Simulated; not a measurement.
**CF₃GeN: reading failed and doubtful runs**

3 inputs were typed for CF₃GeN. Each is run as it stands; the log then has to tell whether the result can be used.

Method: the settings change from run to run; program: unnamed code, Gaussian basis.

### Step 1. The relaxed structure

The geometry comes from an earlier relaxation with PBE0-D4 in a triple-zeta def2 set; it is a stationary point.

SMILES `N#[C][Ge]([F])([F])[F]`, 6 atoms, charge 0, spin multiplicity 1.

Atoms are counted from 1 here; the program's logs count them from 0.

Bond lengths: N1–C2 1.150 Å, C2–Ge3 1.891 Å, Ge3–F4 1.695 Å, Ge3–F5 1.695 Å, Ge3–F6 1.695 Å. Angles: N1–C2–Ge3 180.0°, C2–Ge3–F4 110.4°, C2–Ge3–F5 110.4°, C2–Ge3–F6 110.4°, F4–Ge3–F5 108.5°, F4–Ge3–F6 108.5°, F5–Ge3–F6 108.5°.

### Step 2. Try 1

The input, in.yaml:

```yaml
crystal:
  periodic: [false, false, false]
  atoms:
    - {symbol: N, position_ang: [2.162475, -0.659184, 0.964356]}
    - {symbol: C, position_ang: [1.141963, -0.401263, 0.709661]}
    - {symbol: Ge, position_ang: [-0.668361, 0.148344, -0.184399]}
    - {symbol: D, position_ang: [-1.599672, -1.255245, -0.436236]}
    - {symbol: F, position_ang: [-0.148722, 0.941049, -1.787760]}
    - {symbol: F, position_ang: [-1.184922, 1.179653, 0.942685]}
basis:
  gaussian: {orbitals: def2-SVPD}
magnetization: {spin_polarized: true, initial_magnetization: 2}
hamiltonian: {xc: {name: wB97M-V}}
output: {forces: true}
```

The run is started by

```sh
> dft run in.yaml --threads 4 --pin off --events-out ev --progress --plain --max-ram 10444MiB
```

The log of the run:

```text
Error: YAML parse error: error: line 7 column 16: `D` is not an element symbol (H … Og, case-exact)
 --> <input>:7:16
  |
5 |     - {symbol: C, position_ang: [1.141963, -0.401263, 0.709661]}
6 |     - {symbol: Ge, position_ang: [-0.668361, 0.148344, -0.184399]}
7 |     - {symbol: D, position_ang: [-1.599672, -1.255245, -0.436236]}
  |                ^ `D` is not an element symbol (H … Og, case-exact)
8 |     - {symbol: F, position_ang: [-0.148722, 0.941049, -1.787760]}
9 |     - {symbol: F, position_ang: [-1.184922, 1.179653, 0.942685]}
  |
```

Wall time 0.05 s (4 threads of Intel Xeon Platinum 8559C, shared host).

Diagnosis: Refused before any calculation. An element symbol is wrong. It also asks for charge 0 and multiplicity 3, another species or state than the molecule above. Its coordinates are also moved off the relaxed structure (shortest distance 1.08 Å, against 1.15 Å), and have to be restored too. To mend it, correct the symbol, and set charge and spin to those of the species named.

### Step 3. Try 2

The input, in.yaml:

```yaml
crystal:
  periodic: [false, false, false]
  atoms:
    - {symbol: N, position_ang: [2.193470, -0.758660, 0.984262]}
    - {symbol: C, position_ang: [1.194033, -0.416713, 0.530831]}
    - {symbol: Ge, position_ang: [-0.450240, 0.145766, -0.215143]}
    - {symbol: F, position_ang: [-1.471954, -1.183167, -0.466178]}
    - {symbol: F, position_ang: [-0.193032, 0.914385, -1.703784]}
    - {symbol: F, position_ang: [-1.230278, 1.234388, 0.823812]}
basis:
  gaussian: {orbitals: LANL2DZ, nuclear_model: gaussian, point_charges: [{charge: 1.00, position_ang: [6.816, -0.368, -0.109]}]}
hamiltonian: {xc: {name: PBE0-DH}}
scf: {lower_state_search: light}
```

Same command.

The log of the run:

```text
Error: <dir> can't be read: No such file or directory (os error 2)
```

It took 0.05 s on 4 threads of Intel Xeon Platinum 8559C, shared host.

**Diagnosis.** The run ended at the input check. The line that matters: «<dir> can't be read: No such file or directory (os error 2)» No basis of that name is known. The cure: name a listed orbital basis.

### Step 4. Try 3

The input, in.yaml:

```yaml
crystal:
  periodic: [false, false, false]
  atoms:
    - {symbol: N, position_ang: [2.741837, -0.948325, 1.230327]}
    - {symbol: C, position_ang: [1.492541, -0.520891, 0.663539]}
    - {symbol: Ge, position_ang: [-0.562800, 0.182208, -0.268929]}
    - {symbol: F, position_ang: [-1.839943, -1.478959, -0.582723]}
    - {symbol: F, position_ang: [-0.241290, 1.142981, -2.129731]}
    - {symbol: F, position_ang: [-1.537847, 1.542985, 1.029765]}
basis:
  gaussian: {orbitals: 6-31G, final_grid: {core_spheres: 1, valence_spheres: 1, degree: 3}}
hamiltonian: {xc: {name: r2SCAN}}
scf: {lower_state_search: off}
output: {forces: true}
```

The command is unchanged.

The log of the run (excerpt; [...] marks lines left out):

```text
Functional definition: r2SCAN
  name "r2SCAN"
  cite "Furness, Kaplan, Ning, Perdew & Sun, J. Phys. Chem. Lett. 11, 8208 (2020) doi:10.1021/acs.jpclett.0c02405"
  cite "Furness, Kaplan, Ning, Perdew & Sun, J. Phys. Chem. Lett. 11, 9248 (2020) doi:10.1021/acs.jpclett.0c03077"
  parent r2scan
[...]
934 factors; their error is unknown
[...]
mean field -67224.48930480 eV, -2470.4544155560 hartree, gradient 2.9e-6 eV, S^2 0.000000; 0 other end points of the search recorded, 0 dependent functions left out
[...]
reference -67224.48932969 eV, -2470.4544164706 hartree; 36, 36 occupied and 38, 38 virtual orbitals, 934 factors
Total energy: -67224.48932969 eV, -2470.4544164706 hartree
Atom 0 at     2.741837    -0.948325     1.230327 Å, force   -25.400597     6.226284   -11.211838 eV/Å
Atom 1 at     1.492541    -0.520891     0.663539 Å, force    30.928804   -11.543584    14.153679 eV/Å
Atom 2 at    -0.562800     0.182208    -0.268929 Å, force    -9.741870     6.903746    -4.871916 eV/Å
Atom 3 at    -1.839943    -1.478959    -0.582723 Å, force     5.498290     1.075987     2.120177 eV/Å
Atom 4 at    -0.241290     1.142981    -2.129731 Å, force    -3.816917    -0.351778     7.640865 eV/Å
Atom 5 at    -1.537847     1.542985     1.029765 Å, force     2.532290    -2.310656    -7.830966 eV/Å
Dipole moment:     0.289287    -0.318306     0.159015 e Å
Checks for a lower state left out: stability, starts, cluster_reference, orbital_swaps, neighbouring_geometries, increment
```

Run time: 1.9 s. Hardware: 4 threads of Intel Xeon Platinum 8559C, shared host.

What is wrong: It ended without an error, which proves nothing about the input. The integration grid is far too coarse. Its coordinates are also moved off the relaxed structure (shortest distance 1.44 Å, against 1.15 Å), and have to be restored too. Its energy carries the error of the grid. To mend it, drop final_grid and take the default grid.

### Step 5. Summary

```csv
try,level,ended,cause,time
1,wB97M-V/def2-SVPD,refused,an element symbol is wrong,0.05 s
2,PBE0-DH/LANL2DZ,refused,no basis of that name is known,0.05 s
3,r2SCAN/6-31G,converged,the integration grid is far too coarse,1.9 s
```

2 refused, 1 converged. A refusal costs next to no computing time. The dangerous case is the input that converges on a wrong geometry, charge, spin, basis or grid: often only a look at the input shows it.
